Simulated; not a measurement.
# AlGeF (triplet): PBE, revPBE, r2SCAN over a scan of the distance Al2–Ge3, cc-pVDZ, part 2 of 3

Gaussian basis; cc-pVDZ, all electrons in the functionals.

## (14) revPBE, 2.143 Å

in.yaml

```yaml
crystal:
  periodic: [false, false, false]
  atoms:
    - {symbol: F, position_ang: [0.000000, 0.000000, -1.813133]}
    - {symbol: Al, position_ang: [0.000000, 0.000000, -0.164933]}
    - {symbol: Ge, position_ang: [0.000000, 0.000000, 1.978067]}
basis:
  gaussian: {orbitals: cc-pVDZ}
magnetization: {spin_polarized: true, initial_magnetization: 2}
hamiltonian: {xc: {name: revPBE}}
```

On the command line:

```console
dft run in.yaml --threads 1 --pin off --events-out ev --progress --plain --max-ram 2393MiB
```

Output, shortened:

```text
Functional definition: revPBE
  name "revPBE"
  cite "Zhang & Yang, Phys. Rev. Lett. 80, 890 (1998) doi:10.1103/PhysRevLett.80.890"
  cite "Perdew, Burke & Ernzerhof, Phys. Rev. Lett. 77, 3865 (1996) doi:10.1103/PhysRevLett.77.3865"
[...]
764 factors; their error is unknown
[...]
mean field -65824.53565524 eV, -2419.0070678573 hartree, gradient 1.8e-5 eV, S^2 2.003737; 0 other end points of the search recorded, 0 dependent functions left out
reference -65824.53569789 eV, -2419.0070694246 hartree; 28, 26 occupied and 31, 33 virtual orbitals, 764 factors
Total energy: -65824.53569789 eV, -2419.0070694246 hartree
```

It took 1.4 s on 1 thread of Intel Xeon Platinum 8488C, shared host.

From the report: ⟨S²⟩ of the determinant 2.004 (pure triplet: 2.00).

## (15) revPBE, 2.413 Å

in.yaml

```yaml
crystal:
  periodic: [false, false, false]
  atoms:
    - {symbol: F, position_ang: [0.000000, 0.000000, -1.903100]}
    - {symbol: Al, position_ang: [0.000000, 0.000000, -0.254900]}
    - {symbol: Ge, position_ang: [0.000000, 0.000000, 2.158000]}
basis:
  gaussian: {orbitals: cc-pVDZ}
magnetization: {spin_polarized: true, initial_magnetization: 2}
hamiltonian: {xc: {name: revPBE}}
```

Launched as before.

Output, shortened:

```text
Functional definition: revPBE
  name "revPBE"
  cite "Zhang & Yang, Phys. Rev. Lett. 80, 890 (1998) doi:10.1103/PhysRevLett.80.890"
  cite "Perdew, Burke & Ernzerhof, Phys. Rev. Lett. 77, 3865 (1996) doi:10.1103/PhysRevLett.77.3865"
[...]
764 factors; their error is unknown
[...]
mean field -65825.07058758 eV, -2419.0267262582 hartree, gradient 2.7e-5 eV, S^2 2.003303; 0 other end points of the search recorded, 0 dependent functions left out
reference -65825.07063083 eV, -2419.0267278477 hartree; 28, 26 occupied and 31, 33 virtual orbitals, 764 factors
Total energy: -65825.07063083 eV, -2419.0267278477 hartree
```

It took 1.4 s on 1 thread of Intel Xeon Platinum 8488C, shared host.

From the report: ⟨S²⟩ of the determinant 2.003 (pure triplet: 2.00).

## (16) revPBE, 2.605 Å

in.yaml

```yaml
crystal:
  periodic: [false, false, false]
  atoms:
    - {symbol: F, position_ang: [0.000000, 0.000000, -1.967133]}
    - {symbol: Al, position_ang: [0.000000, 0.000000, -0.318933]}
    - {symbol: Ge, position_ang: [0.000000, 0.000000, 2.286067]}
basis:
  gaussian: {orbitals: cc-pVDZ}
magnetization: {spin_polarized: true, initial_magnetization: 2}
hamiltonian: {xc: {name: revPBE}}
```

Launched as before.

Output, shortened:

```text
Functional definition: revPBE
  name "revPBE"
  cite "Zhang & Yang, Phys. Rev. Lett. 80, 890 (1998) doi:10.1103/PhysRevLett.80.890"
  cite "Perdew, Burke & Ernzerhof, Phys. Rev. Lett. 77, 3865 (1996) doi:10.1103/PhysRevLett.77.3865"
[...]
764 factors; their error is unknown
[...]
mean field -65825.00618170 eV, -2419.0243593856 hartree, gradient 5.3e-5 eV, S^2 2.003386; 0 other end points of the search recorded, 0 dependent functions left out
reference -65825.00622552 eV, -2419.0243609963 hartree; 28, 26 occupied and 31, 33 virtual orbitals, 764 factors
Total energy: -65825.00622552 eV, -2419.0243609963 hartree
```

Wall time 1.5 s (1 thread of Intel Xeon Platinum 8488C, shared host).

From the report: ⟨S²⟩ of the determinant 2.003 (pure triplet: 2.00).

From 2.413 Å: +1.5 kcal/mol.

## (17) revPBE, 2.945 Å

in.yaml

```yaml
crystal:
  periodic: [false, false, false]
  atoms:
    - {symbol: F, position_ang: [0.000000, 0.000000, -2.080467]}
    - {symbol: Al, position_ang: [0.000000, 0.000000, -0.432267]}
    - {symbol: Ge, position_ang: [0.000000, 0.000000, 2.512733]}
basis:
  gaussian: {orbitals: cc-pVDZ}
magnetization: {spin_polarized: true, initial_magnetization: 2}
hamiltonian: {xc: {name: revPBE}}
```

Same command.

Output, shortened:

```text
Functional definition: revPBE
  name "revPBE"
  cite "Zhang & Yang, Phys. Rev. Lett. 80, 890 (1998) doi:10.1103/PhysRevLett.80.890"
  cite "Perdew, Burke & Ernzerhof, Phys. Rev. Lett. 77, 3865 (1996) doi:10.1103/PhysRevLett.77.3865"
[...]
764 factors; their error is unknown
[...]
mean field -65824.61263834 eV, -2419.0098969342 hartree, gradient 4.3e-5 eV, S^2 2.004969; 5 other end points of the search recorded, 0 dependent functions left out
reference -65824.61268356 eV, -2419.0098985959 hartree; 28, 26 occupied and 31, 33 virtual orbitals, 764 factors
Total energy: -65824.61268356 eV, -2419.0098985959 hartree
```

It took 2.4 s on 1 thread of Intel Xeon Platinum 8488C, shared host.

From the report: ⟨S²⟩ of the determinant 2.005 (pure triplet: 2.00).

From 2.413 Å: +10.6 kcal/mol.

## (18) revPBE, 3.318 Å

in.yaml

```yaml
crystal:
  periodic: [false, false, false]
  atoms:
    - {symbol: F, position_ang: [0.000000, 0.000000, -2.204800]}
    - {symbol: Al, position_ang: [0.000000, 0.000000, -0.556600]}
    - {symbol: Ge, position_ang: [0.000000, 0.000000, 2.761400]}
basis:
  gaussian: {orbitals: cc-pVDZ}
magnetization: {spin_polarized: true, initial_magnetization: 2}
hamiltonian: {xc: {name: revPBE}}
```

Launched as before.

Output, shortened:

```text
Functional definition: revPBE
  name "revPBE"
  cite "Zhang & Yang, Phys. Rev. Lett. 80, 890 (1998) doi:10.1103/PhysRevLett.80.890"
  cite "Perdew, Burke & Ernzerhof, Phys. Rev. Lett. 77, 3865 (1996) doi:10.1103/PhysRevLett.77.3865"
[...]
764 factors; their error is unknown
[...]
mean field -65824.18607897 eV, -2418.9942211662 hartree, gradient 1.4e-5 eV, S^2 2.006509; 4 other end points of the search recorded, 0 dependent functions left out
reference -65824.18612580 eV, -2418.9942228873 hartree; 28, 26 occupied and 31, 33 virtual orbitals, 764 factors
Total energy: -65824.18612580 eV, -2418.9942228873 hartree
```

Run time: 4.8 s. Hardware: 1 thread of Intel Xeon Platinum 8488C, shared host.

From the report: ⟨S²⟩ of the determinant 2.007 (pure triplet: 2.00).

From 2.413 Å: +20.4 kcal/mol.

## (19) revPBE, 3.904 Å

in.yaml

```yaml
crystal:
  periodic: [false, false, false]
  atoms:
    - {symbol: F, position_ang: [0.000000, 0.000000, -2.400133]}
    - {symbol: Al, position_ang: [0.000000, 0.000000, -0.751933]}
    - {symbol: Ge, position_ang: [0.000000, 0.000000, 3.152067]}
basis:
  gaussian: {orbitals: cc-pVDZ}
magnetization: {spin_polarized: true, initial_magnetization: 2}
hamiltonian: {xc: {name: revPBE}}
```

The command is unchanged.

Output, shortened:

```text
Functional definition: revPBE
  name "revPBE"
  cite "Zhang & Yang, Phys. Rev. Lett. 80, 890 (1998) doi:10.1103/PhysRevLett.80.890"
  cite "Perdew, Burke & Ernzerhof, Phys. Rev. Lett. 77, 3865 (1996) doi:10.1103/PhysRevLett.77.3865"
[...]
640 factors; integrals over basis functions are off by at most 8.8e-4 eV
[...]
mean field -65823.81066231 eV, -2418.9804248584 hartree, gradient 2.4e-6 eV, S^2 2.004863; 4 other end points of the search recorded, 0 dependent functions left out
reference -65823.81070922 eV, -2418.9804265826 hartree; 28, 26 occupied and 31, 33 virtual orbitals, 640 factors
Total energy: -65823.81070922 eV, -2418.9804265826 hartree
```

Run time: 4.3 s. Hardware: 1 thread of Intel Xeon Platinum 8488C, shared host.

From the report: ⟨S²⟩ of the determinant 2.005 (pure triplet: 2.00).

From 2.413 Å: +29.1 kcal/mol.

## (20) revPBE, 4.367 Å

in.yaml

```yaml
crystal:
  periodic: [false, false, false]
  atoms:
    - {symbol: F, position_ang: [0.000000, 0.000000, -2.554467]}
    - {symbol: Al, position_ang: [0.000000, 0.000000, -0.906267]}
    - {symbol: Ge, position_ang: [0.000000, 0.000000, 3.460733]}
basis:
  gaussian: {orbitals: cc-pVDZ}
magnetization: {spin_polarized: true, initial_magnetization: 2}
hamiltonian: {xc: {name: revPBE}}
```

Launched as before.

Output, shortened:

```text
Functional definition: revPBE
  name "revPBE"
  cite "Zhang & Yang, Phys. Rev. Lett. 80, 890 (1998) doi:10.1103/PhysRevLett.80.890"
  cite "Perdew, Burke & Ernzerhof, Phys. Rev. Lett. 77, 3865 (1996) doi:10.1103/PhysRevLett.77.3865"
[...]
640 factors; integrals over basis functions are off by at most 8.8e-4 eV
[...]
mean field -65823.69340417 eV, -2418.9761157013 hartree, gradient 2.9e-6 eV, S^2 2.003354; 4 other end points of the search recorded, 0 dependent functions left out
reference -65823.69345186 eV, -2418.9761174539 hartree; 28, 26 occupied and 31, 33 virtual orbitals, 640 factors
Total energy: -65823.69345186 eV, -2418.9761174539 hartree
```

It took 3.8 s on 1 thread of Intel Xeon Platinum 8488C, shared host.

From the report: ⟨S²⟩ of the determinant 2.003 (pure triplet: 2.00).

From 2.413 Å: +31.8 kcal/mol.

## (21) revPBE, 5.341 Å

in.yaml

```yaml
crystal:
  periodic: [false, false, false]
  atoms:
    - {symbol: F, position_ang: [0.000000, 0.000000, -2.879133]}
    - {symbol: Al, position_ang: [0.000000, 0.000000, -1.230933]}
    - {symbol: Ge, position_ang: [0.000000, 0.000000, 4.110067]}
basis:
  gaussian: {orbitals: cc-pVDZ}
magnetization: {spin_polarized: true, initial_magnetization: 2}
hamiltonian: {xc: {name: revPBE}}
```

The command is unchanged.

Output, shortened:

```text
Functional definition: revPBE
  name "revPBE"
  cite "Zhang & Yang, Phys. Rev. Lett. 80, 890 (1998) doi:10.1103/PhysRevLett.80.890"
  cite "Perdew, Burke & Ernzerhof, Phys. Rev. Lett. 77, 3865 (1996) doi:10.1103/PhysRevLett.77.3865"
[...]
640 factors; integrals over basis functions are off by at most 8.8e-4 eV
[...]
mean field -65823.62379097 eV, -2418.9735574635 hartree, gradient 3.6e-6 eV, S^2 2.002316; 4 other end points of the search recorded, 0 dependent functions left out
reference -65823.62384134 eV, -2418.9735593146 hartree; 28, 26 occupied and 31, 33 virtual orbitals, 640 factors
Total energy: -65823.62384134 eV, -2418.9735593146 hartree
```

It took 11 s on 1 thread of Intel Xeon Platinum 8488C, shared host.

From the report: ⟨S²⟩ of the determinant 2.002 (pure triplet: 2.00).

From 2.413 Å: +33.4 kcal/mol.

## (22) revPBE, 6.593 Å

in.yaml

```yaml
crystal:
  periodic: [false, false, false]
  atoms:
    - {symbol: F, position_ang: [0.000000, 0.000000, -3.296467]}
    - {symbol: Al, position_ang: [0.000000, 0.000000, -1.648267]}
    - {symbol: Ge, position_ang: [0.000000, 0.000000, 4.944733]}
basis:
  gaussian: {orbitals: cc-pVDZ}
magnetization: {spin_polarized: true, initial_magnetization: 2}
hamiltonian: {xc: {name: revPBE}}
```

The command is unchanged.

Output, shortened:

```text
Functional definition: revPBE
  name "revPBE"
  cite "Zhang & Yang, Phys. Rev. Lett. 80, 890 (1998) doi:10.1103/PhysRevLett.80.890"
  cite "Perdew, Burke & Ernzerhof, Phys. Rev. Lett. 77, 3865 (1996) doi:10.1103/PhysRevLett.77.3865"
[...]
640 factors; integrals over basis functions are off by at most 8.8e-4 eV
[...]
mean field -65823.61085242 eV, -2418.9730819804 hartree, gradient 2.3e-6 eV, S^2 2.002179; 8 other end points of the search recorded, 0 dependent functions left out
reference -65823.61090616 eV, -2418.9730839556 hartree; 28, 26 occupied and 31, 33 virtual orbitals, 640 factors
Total energy: -65823.61090616 eV, -2418.9730839556 hartree
```

It took 23 s on 1 thread of Intel Xeon Platinum 8488C, shared host.

From the report: ⟨S²⟩ of the determinant 2.002 (pure triplet: 2.00).

From 2.413 Å: +33.7 kcal/mol.

## (23) revPBE, 8.061 Å

in.yaml

```yaml
crystal:
  periodic: [false, false, false]
  atoms:
    - {symbol: F, position_ang: [0.000000, 0.000000, -3.785800]}
    - {symbol: Al, position_ang: [0.000000, 0.000000, -2.137600]}
    - {symbol: Ge, position_ang: [0.000000, 0.000000, 5.923400]}
basis:
  gaussian: {orbitals: cc-pVDZ}
magnetization: {spin_polarized: true, initial_magnetization: 2}
hamiltonian: {xc: {name: revPBE}}
```

Launched as before.

Output, shortened:

```text
Functional definition: revPBE
  name "revPBE"
  cite "Zhang & Yang, Phys. Rev. Lett. 80, 890 (1998) doi:10.1103/PhysRevLett.80.890"
  cite "Perdew, Burke & Ernzerhof, Phys. Rev. Lett. 77, 3865 (1996) doi:10.1103/PhysRevLett.77.3865"
[...]
640 factors; integrals over basis functions are off by at most 8.8e-4 eV
[...]
mean field -65823.60878971 eV, -2418.9730061774 hartree, gradient 2.1e-6 eV, S^2 2.002170; 4 other end points of the search recorded, 0 dependent functions left out
reference -65823.60884755 eV, -2418.9730083028 hartree; 28, 26 occupied and 31, 33 virtual orbitals, 640 factors
Total energy: -65823.60884755 eV, -2418.9730083028 hartree
```

Run time: 6 s. Hardware: 1 thread of Intel Xeon Platinum 8488C, shared host.

From the report: ⟨S²⟩ of the determinant 2.002 (pure triplet: 2.00).

From 2.413 Å: +33.7 kcal/mol.

## (24) r2SCAN, 1.963 Å

in.yaml

```yaml
crystal:
  periodic: [false, false, false]
  atoms:
    - {symbol: F, position_ang: [0.000000, 0.000000, -1.753133]}
    - {symbol: Al, position_ang: [0.000000, 0.000000, -0.104933]}
    - {symbol: Ge, position_ang: [0.000000, 0.000000, 1.858067]}
basis:
  gaussian: {orbitals: cc-pVDZ}
magnetization: {spin_polarized: true, initial_magnetization: 2}
hamiltonian: {xc: {name: r2SCAN}}
output: {forces: true}
```

Launched as before.

Output:

```text
Functional definition: r2SCAN
  name "r2SCAN"
  cite "Furness, Kaplan, Ning, Perdew & Sun, J. Phys. Chem. Lett. 11, 8208 (2020) doi:10.1021/acs.jpclett.0c02405"
  cite "Furness, Kaplan, Ning, Perdew & Sun, J. Phys. Chem. Lett. 11, 9248 (2020) doi:10.1021/acs.jpclett.0c03077"
  parent r2scan
  parameter k0 = 0.174
  parameter k1 = 0.065
  parameter a1 = 4.9479
  exchange = r2scan_x(k0 = k0, k1 = k1, a1 = a1)
  correlation = r2scan_c
764 factors; their error is unknown
mean field evaluation 1: about -65825.8501 eV, gradient 2.4e1 eV
mean field evaluation 2: about -65816.7216 eV, gradient 5.9e1 eV
mean field evaluation 4: about -65827.8337 eV, gradient 3.5e0 eV
mean field evaluation 8: about -65827.9485 eV, gradient 7.0e-2 eV
mean field evaluation 16: about -65827.9202 eV, gradient 3.3e-5 eV
mean field -65827.92024782 eV, -2419.1314493405 hartree, gradient 3.3e-5 eV, S^2 2.009623; 2 other end points of the search recorded, 0 dependent functions left out
the calculation of the forces begins
reference -65827.92026174 eV, -2419.1314498521 hartree; 28, 26 occupied and 31, 33 virtual orbitals, 764 factors
Total energy: -65827.92026174 eV, -2419.1314498521 hartree
Atom 0 at     0.000000     0.000000    -1.753133 Å, force    -0.000000     0.000000    -1.483475 eV/Å
Atom 1 at     0.000000     0.000000    -0.104933 Å, force     0.000000    -0.000000    -7.987753 eV/Å
Atom 2 at     0.000000     0.000000     1.858067 Å, force    -0.000000     0.000000     9.471228 eV/Å
Dipole moment:     0.000000    -0.000000    -0.046523 e Å
```

Wall time 4.3 s (1 thread of Intel Xeon Platinum 8488C, shared host).

From the report: ⟨S²⟩ of the determinant 2.010 (pure triplet: 2.00).

## (25) r2SCAN, 2.143 Å

in.yaml

```yaml
crystal:
  periodic: [false, false, false]
  atoms:
    - {symbol: F, position_ang: [0.000000, 0.000000, -1.813133]}
    - {symbol: Al, position_ang: [0.000000, 0.000000, -0.164933]}
    - {symbol: Ge, position_ang: [0.000000, 0.000000, 1.978067]}
basis:
  gaussian: {orbitals: cc-pVDZ}
magnetization: {spin_polarized: true, initial_magnetization: 2}
hamiltonian: {xc: {name: r2SCAN}}
```

The command is unchanged.

Output, shortened:

```text
Functional definition: r2SCAN
  name "r2SCAN"
  cite "Furness, Kaplan, Ning, Perdew & Sun, J. Phys. Chem. Lett. 11, 8208 (2020) doi:10.1021/acs.jpclett.0c02405"
  cite "Furness, Kaplan, Ning, Perdew & Sun, J. Phys. Chem. Lett. 11, 9248 (2020) doi:10.1021/acs.jpclett.0c03077"
  parent r2scan
[...]
764 factors; their error is unknown
[...]
mean field -65829.07923642 eV, -2419.1740413858 hartree, gradient 9.8e-6 eV, S^2 2.008958; 0 other end points of the search recorded, 0 dependent functions left out
reference -65829.07925038 eV, -2419.1740418988 hartree; 28, 26 occupied and 31, 33 virtual orbitals, 764 factors
Total energy: -65829.07925038 eV, -2419.1740418988 hartree
```

It took 3.6 s on 1 thread of Intel Xeon Platinum 8488C, shared host.

From the report: ⟨S²⟩ of the determinant 2.009 (pure triplet: 2.00).

[end of part 2 of 3]
